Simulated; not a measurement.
# SiRu: antiphase boundaries

Computed with an electronic-structure code (DFT PBE, scalar-relativistic, plane waves, PAW, unless a step's input says otherwise).

### Step 1. Starting point

It takes space group Pm-3m (No. 221, cubic). The conventional cell has a = 2.936 Å, b = 2.936 Å, c = 2.936 Å, α = 90.00°, β = 90.00°, γ = 90.00°. Around Si (site symmetry m-3m) lie 8 Ru at 2.54 Å. Around Ru (site symmetry m-3m) lie 8 Si at 2.54 Å.

Structure file:

```xyz
2
Lattice="2.9360 0.0000 0.0000 0.0000 2.9360 0.0000 0.0000 0.0000 2.9360" Properties=species:S:1:pos:R:3 pbc="T T T"
Si    1.4680    1.4680    1.4680
Ru    0.0000    0.0000    0.0000
```

It goes back to a database entry, which need not be the stable form.

It is the result of an earlier relaxation at this level (volume 12.65 Å³/atom; gap on the mesh: none (metal)).

### Step 2. A bulk reference on a matched mesh

The same crystal, re-cut so that c stands normal to the (001) plane; its mesh matches that of the cells to come, so errors of the mesh cancel.

Input file input.yaml:

```yaml
crystal:
  lattice:
    - [2.9359697286, 0.0, 0.0]
    - [0.0, 2.9359697286, 0.0]
    - [0.0, 0.0, 2.9359697286]
  atoms:
    - { symbol: Si, position: [0.5, 0.5, 0.5] }
    - { symbol: Ru, position: [0.0, 0.0, 0.0] }
basis:
  ecutwfc: 420
kpoints:
  mp_grid: { grid: [12, 12, 12] }
hamiltonian:
  xc: pbe
scf:
  occupations: { method: gaussian, width: 0.1 }
output:
  forces: true
  stress: true
  eigenvalues: true
```

The run is started by

```console
$ dft run input.yaml --threads 2 --pin off --max-ram 5120MiB --backend cpu --events-out ev --progress --plain --runs-dir out
```

What time and memory should one allow on 2 threads of Arm Neoverse V1, shared host?

About 1.4 s, with a peak of 0.3 GiB.
